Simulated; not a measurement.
**C2H2FGa: a few dozen steps of dynamics**

Aim: follow C2H2FGa for 50 steps with a Langevin thermostat (300 K) and see how far bonds stretch and how energy moves between motion and potential.

Program: an electronic-structure code, Gaussian basis. Level of theory: r2SCAN/def2-SVP. These are calculated values, not measurements.

**1. The geometry**

An earlier PBE0-D4/def2-TZVP relaxation fixed the geometry.

6 atoms, charge 0, spin multiplicity 1.

Atoms are counted from 1 here; the program's logs count them from 0.

Bond lengths: F1–Ga2 1.805 Å, C3–C4 1.199 Å, C3–H5 1.067 Å, C4–H6 1.065 Å. Angles: C4–C3–H5 177.6°, C3–C4–H6 179.3°.

**2. The run**

The input, in.yaml:

```yaml
crystal:
  periodic: [false, false, false]
  atoms:
    - {symbol: F, position_ang: [-0.223366, -2.323813, 0.540829]}
    - {symbol: Ga, position_ang: [-0.911584, -1.105785, 1.681981]}
    - {symbol: C, position_ang: [0.426569, 0.292098, -0.767250]}
    - {symbol: C, position_ang: [0.168744, 1.397279, -0.379676]}
    - {symbol: H, position_ang: [0.636120, -0.707654, -1.076099]}
    - {symbol: H, position_ang: [-0.054483, 2.383875, -0.045885]}
basis:
  gaussian: {orbitals: def2-SVP}
hamiltonian: {xc: {name: r2SCAN}}
md: {timestep: 1 fs, n_steps: 50, ensemble: nvt_langevin, temperature: 300, initial_velocities: maxwell_boltzmann, friction: 0.01, seed: 605}
```

Launch:

```sh
dft run in.yaml --threads 2 --pin off --events-out ev --progress --plain --max-ram 4352MiB
```

Output, cut to the lines that bear on the results:

```text
Functional definition: r2SCAN
  name "r2SCAN"
  cite "Furness, Kaplan, Ning, Perdew & Sun, J. Phys. Chem. Lett. 11, 8208 (2020) doi:10.1021/acs.jpclett.0c02405"
  cite "Furness, Kaplan, Ning, Perdew & Sun, J. Phys. Chem. Lett. 11, 9248 (2020) doi:10.1021/acs.jpclett.0c03077"
  parent r2scan
[...]
935 factors; their error is unknown
[...]
mean field -57187.22795333 eV, -2101.5918643896 hartree, gradient 1.2e-5 eV, S^2 0.000000; 0 other end points of the search recorded, 0 dependent functions left out
[...]
reference -57187.22796348 eV, -2101.5918647625 hartree; 27, 27 occupied and 57, 57 virtual orbitals, 935 factors
md step     0: t =     0.00 fs  T =   250.0 K  F+E_penalty+E_count = -57187.22795333 eV  E_kin = 0.193890 eV  (27 SCF iters)
[...]
md step    12: t =    12.00 fs  T =   157.0 K  F+E_penalty+E_count = -57187.13047369 eV  E_kin = 0.121729 eV  (30 SCF iters)
[...]
md step    24: t =    24.00 fs  T =   217.2 K  F+E_penalty+E_count = -57187.14608443 eV  E_kin = 0.168445 eV  (30 SCF iters)
[...]
md step    36: t =    36.00 fs  T =   217.1 K  F+E_penalty+E_count = -57187.14457283 eV  E_kin = 0.168359 eV  (30 SCF iters)
[...]
md step    48: t =    48.00 fs  T =   174.2 K  F+E_penalty+E_count = -57187.06588287 eV  E_kin = 0.135083 eV  (30 SCF iters)
[...]
md step    49: t =    49.00 fs  T =   144.1 K  F+E_penalty+E_count = -57187.05272677 eV  E_kin = 0.111743 eV  (30 SCF iters)
[...]
md step    50: t =    50.00 fs  T =   145.1 K  F+E_penalty+E_count = -57187.04098843 eV  E_kin = 0.112563 eV  (28 SCF iters)
Total energy: -57187.04099859 eV, -2101.5849939297 hartree
Atom 0 at    -0.326162    -2.461773     0.471259 Å, force    -0.237927     0.675431     0.462023 eV/Å
Atom 1 at    -0.940495    -1.146694     1.591120 Å, force     0.241196    -0.640884    -0.456074 eV/Å
Atom 2 at     0.416013     0.345282    -0.570865 Å, force     0.416646     0.265486    -0.992718 eV/Å
Atom 3 at     0.034557     1.476933    -0.317608 Å, force     0.058049    -1.000744    -0.153565 eV/Å
Atom 4 at     0.866986    -0.455442    -1.165363 Å, force    -0.280357     0.030743     0.766743 eV/Å
Atom 5 at    -0.436816     2.399251    -0.098366 Å, force    -0.197608     0.669968     0.373590 eV/Å
Dipole moment:    -0.057322     0.509428     0.019082 e Å
```

Wall time 4.6 min (2 threads of AMD EPYC, shared host).

**3. The trajectory**

Every 4 steps, with energies from the start:

```csv
time (fs),T (K),potential (meV),C3–H5 (Å)
0.0,250,0.0,1.067
4.0,239,22.5,1.106
8.0,163,108.5,1.041
12.0,157,97.5,1.125
16.0,217,102.5,1.027
20.0,247,60.0,1.122
24.0,217,81.9,1.099
28.0,171,88.4,1.061
32.0,134,126.9,1.104
36.0,217,83.4,1.062
40.0,287,49.0,1.106
44.0,260,73.2,1.078
48.0,174,162.1,1.075
```

Positions (Å) and forces (eV/Å) at 50.0 fs:

```xyz
6

F    -0.326   -2.462    0.471   -0.238    0.675    0.462
Ga   -0.940   -1.147    1.591    0.241   -0.641   -0.456
C     0.416    0.345   -0.571    0.417    0.265   -0.993
C     0.035    1.477   -0.318    0.058   -1.001   -0.154
H     0.867   -0.455   -1.165   -0.280    0.031    0.767
H    -0.437    2.399   -0.098   -0.198    0.670    0.374
```

**4. Outcome**

| quantity | value |
| --- | --- |
| length | 50 steps of 1.0 fs |
| temperature, first and last frame | 250, 145 K |
| temperature, second half | mean 213 K, from 108 to 311 K |
| swing of the potential | 187 meV |
| range of C3–H5 | 1.022 to 1.146 Å |

In words: The temperature starts at 250 K and ranges from 108 to 311 K; in so small a system it swings widely. The first value differs from the one set because the log counts other degrees of freedom than the draw of velocities did. C3–H5 swings most, by 0.12 Å; no bond breaks. A run of 50 fs gives no averages.
